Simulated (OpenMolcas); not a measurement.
# A workflow on GeH2Cl (SMILES [Cl][GeH2]), part 4 of 4

OpenMolcas 26.06. The steps go on from the part before.

### Step 6. An energy scan at MC-PDFT[tPBE](3,3)/ANO-R1 (sfX2C) (run 5)

File step5.inp:

```
>>> COPY $CurrDir/step2.RasOrb $Project.RasOrb
>>> ForEach K in (1, 2, 3, 4, 5, 6, 7, 8, 9)
&GATEWAY
Coord=$CurrDir/point$K.xyz
Basis=ANO-R1
Group=NoSym
&SEWARD
&RASSCF
FileOrb=$Project.RasOrb
Spin=2
Nactel=3 0 0
Inactive=24
Ras2=3
OrbListing=Nothing
OrbAppear=Compact
&MCPDFT
KSDFT=T:PBE
>>> EndDo
```

Started as:

```bash
export MOLCAS_MEM=1860
pymolcas step5.inp > step5.log
```

The program printed:

```text
--- Start Module: gateway ---

                                              &GATEWAY

                       available to each process: 1.9 GB of memory, 1 thread

++    Symmetry information:
      ---------------------

                    Character Table for C1

                             E
                    a        1  x, y, xy, Rz, z, xz, Ry, yz, Rx, I
--

++    Basis set information:
      ----------------------

      Basis set label: CL.ANO-R...4S3P1D.

      Electronic valence basis set:
      ------------------
      Associated Effective Charge  17.000000 au
      Associated Actual Charge     17.000000 au
      Nuclear Model: Finite nucleus - Gaussian distribution
        Gaussian exponent, Xi/bohr**(-2):  3.84638E+08

      Shell  nPrim  nBasis  Cartesian Spherical Contaminant
         s      17       4        X
         p      11       3        X
         d       7       1                 X

      Basis set label: GE.ANO-R...5S4P3D1F.

      Electronic valence basis set:
      ------------------
      Associated Effective Charge  32.000000 au
      Associated Actual Charge     32.000000 au
      Nuclear Model: Finite nucleus - Gaussian distribution
        Gaussian exponent, Xi/bohr**(-2):  2.52356E+08

      Shell  nPrim  nBasis  Cartesian Spherical Contaminant
         s      20       5        X
         p      15       4        X
         d       9       3                 X
         f       6       1                 X

      Basis set label: H.ANO-R...2S1P.

      Electronic valence basis set:
      ------------------
      Associated Effective Charge   1.000000 au
      Associated Actual Charge      1.000000 au
      Nuclear Model: Finite nucleus - Gaussian distribution
        Gaussian exponent, Xi/bohr**(-2):  2.12482E+09

      Shell  nPrim  nBasis  Cartesian Spherical Contaminant
         s       7       2        X
         p       4       1        X
--

++    Molecular structure info:
      -------------------------

                    ************************************************
                    **** Cartesian Coordinates / bohr, angstrom ****
                    ************************************************

     Center  Label                x              y              z                     x              y              z
        1      CL1             -2.637461       0.433605       1.662611             -1.395684       0.229454       0.879816
        2      GE2              0.201634      -0.852455      -0.267585              0.106700      -0.451100      -0.141600
        3      H3               0.137383       0.490573      -2.861423              0.072700       0.259600      -1.514200
        4      H4               2.614247      -0.214862       1.251566              1.383400      -0.113700       0.662300

                    ***************************************
                    *    InterNuclear Distances / bohr    *
                    ***************************************

               1 CL1           2 GE2           3 H3            4 H4
    1 CL1      0.000000
    2 GE2      3.666070        0.000000
    3 H3       5.307532        2.921618        0.000000
    4 H4       5.307533        2.921480        4.852749        0.000000

                    *******************************************
                    *    InterNuclear Distances / angstrom    *
                    *******************************************

               1 CL1           2 GE2           3 H3            4 H4
    1 CL1      0.000000
    2 GE2      1.940001        0.000000
    3 H3       2.808625        1.546053        0.000000
    4 H4       2.808625        1.545981        2.567964        0.000000

                    **************************************
                    *    Valence Bond Angles / degree    *
                    **************************************
                          Atom centers                 Phi
                      3 H3       2 GE2      4 H4       112.30
--

            Nuclear Potential Energy            176.90604210 au

--- Stop Module: gateway /rc=_RC_ALL_IS_WELL_ ---

--- Start Module: seward ---

                                              &SEWARD

                       available to each process: 1.9 GB of memory, 1 thread

               SEWARD will generate:
                  Multipole Moment integrals up to order  2
                  Kinetic Energy integrals
                  Nuclear Attraction integrals (finite nuclei - Gaussian type)
                  One-Electron Hamiltonian integrals
                  Velocity integrals
                  Relativistic X2C integrals
                  Orbital angular momentum around ( -0.6722  -0.4290   0.3312 )
                  Velocity quadrupole around ( -0.6722  -0.4290   0.3312 )
                  Atomic mean-field integrals
                  Two-Electron Repulsion integrals

                   Integrals are discarded if absolute value <: 1.00E-14
                   Integral cutoff threshold is set to       <: 1.00E-16

            Nuclear Potential Energy            176.90604210 au

      Basis set specifications :
      Symmetry species         a
      Basis functions           67

--- Stop Module: seward /rc=_RC_ALL_IS_WELL_ ---
--- Module seward spent 7 seconds ---

--- Start Module: rasscf ---

                                              &RASSCF

                       available to each process: 1.9 GB of memory, 1 thread

      Header of the ONEINT file:
      --------------------------

      OrdInt status: non-squared

[... 88 lines left out ...]
      Convergence after 20 iterations
[... 12 lines left out ...]
      conf/sym  111     Coeff  Weight
[... 14 lines left out ...]
      RASSCF energy for state  1                  -2559.23023261
[... 42 lines left out ...]
      Dipole Moment (debye):
[... 134 lines left out ...]
      Wave function energy weight                0.00
[... 227 lines left out ...]
      Nuclear repulsion energy =  161.64242273
[... 89 lines left out ...]
      printout of CI-coefficients larger than  0.05 for root  1
[... 9 lines left out ...]
      *                                                    Final results                                                     *
[... 19 lines left out ...]
::    RASSCF root number  1 Total energy:  -2559.25489783
[... 108 lines left out ...]
      Spin density orbitals for root   1 are written to the SPDORB.1 file
[... 117 lines left out ...]
      Total MCPDFT energy for state   1                                 -2561.17059586
[... 244 lines left out ...]
      Convergence after 21 iterations
[... 12 lines left out ...]
      conf/sym  111     Coeff  Weight
[... 14 lines left out ...]
      RASSCF energy for state  1                  -2559.24828914
[... 42 lines left out ...]
      Dipole Moment (debye):
[... 134 lines left out ...]
      Wave function energy weight                0.00
[... 227 lines left out ...]
      Nuclear repulsion energy =  134.10977992
[... 89 lines left out ...]
      printout of CI-coefficients larger than  0.05 for root  1
[... 10 lines left out ...]
      *                                                    Final results                                                     *
[... 19 lines left out ...]
::    RASSCF root number  1 Total energy:  -2559.21955589
[... 109 lines left out ...]
      Spin density orbitals for root   1 are written to the SPDORB.1 file
[... 117 lines left out ...]
      Total MCPDFT energy for state   1                                 -2561.13271609
[... 244 lines left out ...]
      Convergence after 15 iterations
[... 12 lines left out ...]
      conf/sym  111     Coeff  Weight
[... 17 lines left out ...]
      RASSCF energy for state  1                  -2559.18057378
[... 42 lines left out ...]
      Dipole Moment (debye):
[... 135 lines left out ...]
      Wave function energy weight                0.00
[... 227 lines left out ...]
      Nuclear repulsion energy =  104.77552207
[... 89 lines left out ...]
      printout of CI-coefficients larger than  0.05 for root  1
[... 9 lines left out ...]
      *                                                    Final results                                                     *
[... 19 lines left out ...]
::    RASSCF root number  1 Total energy:  -2559.16037539
[... 110 lines left out ...]
      Spin density orbitals for root   1 are written to the SPDORB.1 file
[... 117 lines left out ...]
      Total MCPDFT energy for state   1                                 -2561.05322450
[... 244 lines left out ...]
      Convergence after 22 iterations
[... 12 lines left out ...]
      conf/sym  111     Coeff  Weight
[... 14 lines left out ...]
      RASSCF energy for state  1                  -2559.16019054
[... 42 lines left out ...]
      Dipole Moment (debye):
[... 136 lines left out ...]
      Wave function energy weight                0.00
[... 227 lines left out ...]
      Nuclear repulsion energy =   80.84585603
[... 89 lines left out ...]
      printout of CI-coefficients larger than  0.05 for root  1
[... 9 lines left out ...]
      *                                                    Final results                                                     *
[... 19 lines left out ...]
::    RASSCF root number  1 Total energy:  -2559.15997703
[... 110 lines left out ...]
      Spin density orbitals for root   1 are written to the SPDORB.1 file
[... 117 lines left out ...]
      Total MCPDFT energy for state   1                                 -2561.04850205
[... 246 lines left out ...]
      Convergence after  7 iterations
[... 12 lines left out ...]
      conf/sym  111     Coeff  Weight
[... 14 lines left out ...]
      RASSCF energy for state  1                  -2559.15976572
[... 42 lines left out ...]
      Dipole Moment (debye):
[... 52 lines left out ...]
      -------------------------------------------------------------------------------------
      NBO located      1.657 electrons involved in    1 bonds.
      NBO located      1.001 non-bonded electrons on atom CL1
      NBO located      1.000 non-bonded electrons on atom CL1
      NBO located      1.000 non-bonded electrons on atom CL1
      NBO located      1.000 non-bonded electrons on atom CL1
      NBO located      1.000 non-bonded electrons on atom CL1
      NBO located      1.000 non-bonded electrons on atom CL1
      NBO located      0.997 non-bonded electrons on atom GE2
      NBO located      1.001 non-bonded electrons on atom GE2
      NBO located      1.001 non-bonded electrons on atom GE2
      NBO located      1.001 non-bonded electrons on atom GE2
      NBO located      0.999 non-bonded electrons on atom GE2
      NBO located      0.999 non-bonded electrons on atom GE2
      NBO located      1.000 non-bonded electrons on atom GE2
      NBO located      1.000 non-bonded electrons on atom GE2
      NBO located      1.000 non-bonded electrons on atom GE2
      NBO located      1.000 non-bonded electrons on atom GE2
      NBO located      1.000 non-bonded electrons on atom GE2
      NBO located      1.000 non-bonded electrons on atom GE2
      NBO located      1.000 non-bonded electrons on atom GE2
      The remaining    5.509 electrons are to be considered as diffuse
--

--

      Average orbitals are written to the RASORB file
      Natural orbitals for root   1 are written to the RASORB.1 file
      Spin density orbitals for root   1 are written to the SPDORB.1 file

--- Stop Module: rasscf /rc=_RC_ALL_IS_WELL_ ---
--- Module rasscf spent 3 seconds ---

--- Start Module: mcpdft ---

                                              &MCPDFT

                       available to each process: 1.9 GB of memory, 1 thread

 ###############################################################################
 ###    WARNING: Deprecation warning: KSDF should be replaced                ###
 ###    with FUNC keyword                                                    ###
 ###############################################################################

++    Wave function specifications:
      -----------------------------

      Number of closed shell electrons          48
      Number of electrons in active shells       3
      Max number of holes in RAS1 space          0
      Max nr of electrons in RAS3 space          0
      Number of inactive orbitals               24
      Number of active orbitals                  3
      Number of secondary orbitals              40
      Spin quantum number                      0.5
      State symmetry                             1
      Number of CSFs                             8
      Number of RASSCF root(s) available         1
--

++    Orbital specifications:
      -----------------------

      Symmetry species                           1
                                                 a
      Frozen orbitals                            0
      Inactive orbitals                         24
      Active orbitals                            3
      RAS1 orbitals                              0
      RAS2 orbitals                              3
      RAS3 orbitals                              0
      Secondary orbitals                        40
      Deleted orbitals                           0
      Number of basis functions                 67
--

++    MCPDFT specifications:
      ----------------------

      Cholesky decomposition                     Off
      Type of calculation                        MC-PDFT
      On-Top Functional                          T:PBE
      Exchange scaling factor                    1.00
      Correlation scaling factor                 1.00
      Wave function energy weight                0.00
--

      Numerical integration parameters
      --------------------------------
      Radial quadrature type:                         MHL
      Size of radial grid:                            75
      Lebedev angular grid:                           29
      Angular grid pruned with the crowding factor:  3.00E+00
                                 and fading factor:  6.00E+00
      Screening threshold for integral computation:   1.00E-11
      Radial quadrature accuracy:                     1.00E-25
      Maximum batch size:                             128
      AO values are stored on disk

++    DFT functional specifications:
      ------------------------------
      Using Libxc version: 6.2.2
      Please cite the following reference:
      S. Lehtola, C. Steigemann, M. J.T. Oliveira, and M. A.L. Marques.,  SoftwareX 7, 1–5 (2018) doi:10.1016/j.softx.2017.11.002

      * Perdew, Burke & Ernzerhof
        - J. P. Perdew, K. Burke, and M. Ernzerhof.,  Phys. Rev. Lett. 77, 3865 (1996) doi:10.1103/PhysRevLett.77.3865
        - J. P. Perdew, K. Burke, and M. Ernzerhof.,  Phys. Rev. Lett. 78, 1396 (1997) doi:10.1103/PhysRevLett.78.1396
      * Perdew, Burke & Ernzerhof
        - J. P. Perdew, K. Burke, and M. Ernzerhof.,  Phys. Rev. Lett. 77, 3865 (1996) doi:10.1103/PhysRevLett.77.3865
        - J. P. Perdew, K. Burke, and M. Ernzerhof.,  Phys. Rev. Lett. 78, 1396 (1997) doi:10.1103/PhysRevLett.78.1396
--
   File JOBOLD not found -- use JOBIPH.
      The MO-coefficients are taken from the file:
      JOBIPH
 Reference MC-SCF energies taken from JOBIPH

++    MC-PDFT RESULTS, STATE 0001
      ---------------------------

      MCSCF reference energy                                            -2559.15976572

      Integrated total density:                                                 51.001
      Integrated alpha density before functional transformation:                26.000
      Integrated  beta density before functional transformation:                25.000
      Integrated alpha density  after functional transformation:                26.459
      Integrated  beta density  after functional transformation:                24.541
      Integrated alpha tau     before functional transformation:                 0.000
      Integrated  beta tau     before functional transformation:                 0.000
      Integrated alpha tau      after functional transformation:                 0.000
      Integrated  beta tau      after functional transformation:                 0.000
      NOTE:
      Densities after transformation are intermediate quantities
      and should not be interpreted as real spin densities

      Exchange energy scaling factor                                          1.000000
      Correlation energy scaling factor                                       1.000000

      Integrated alpha exchange energy                                      -53.795758
      Integrated beta  exchange energy                                      -52.886425
      Integrated  correlation   energy                                       -2.218782

      Nuclear Repulsion energy                                             69.16367133
      CASSCF contribution energy                                        -2452.14726849
      On-top energy                                                      -108.90096493

      Total MCPDFT energy for state   1                                 -2561.04823342
--

::    MCPDFT root number  1 Total energy:  -2561.04823342

--- Stop Module: mcpdft /rc=_RC_ALL_IS_WELL_ ---

>>> END FOREACH

.##################.
.# Happy landing! #.
.##################.

    Timing: Wall=125.45 User=104.45 System=19.83
```

Wall time 2.1 min (1 thread of AMD EPYC 7R43 (Zen 3), shared host); peak memory 0.45 GiB.

The scan, from its lowest point:

```tsv
Ge2–Cl1 (Å)	energy (kJ/mol)
1.940	55.4
2.156	0.0
2.372	22.4
2.695	99.5
3.126	202.0
3.665	308.2
4.312	318.3
5.174	320.6
6.468	321.3
```

### Step 7. Results

The summary covers parts 1 to 4.

| quantity | value |
| --- | --- |
| run 1, ROHF/ANO-R0: total energy | -2558.97604 Eh |
| run 1, ROHF/ANO-R0: dipole moment | 1.12 D |
| run 2, CASSCF(3,3)/ANO-R1: total energy | -2559.25485 Eh |
| run 2, CASSCF(3,3)/ANO-R1: dipole moment (CASSCF density) | 2.00 D |
| run 3, CASPT2(3,3)/ANO-R1: lowest energy of the scan | -2559.85004 Eh |
| run 4, SC-NEVPT2(3,3)/ANO-R1: lowest energy of the scan | -2559.84567 Eh |
| run 5, MC-PDFT[tPBE](3,3)/ANO-R1: lowest energy of the scan | -2561.17060 Eh |

In words: Mulliken charges (run 1, ROHF/ANO-R0) run from -0.16 on Cl1 to +0.27 on Ge2. Mulliken charges (run 2, CASSCF(3,3)/ANO-R1) run from -0.26 on Cl1 to +0.36 on Ge2; they depend strongly on the basis.
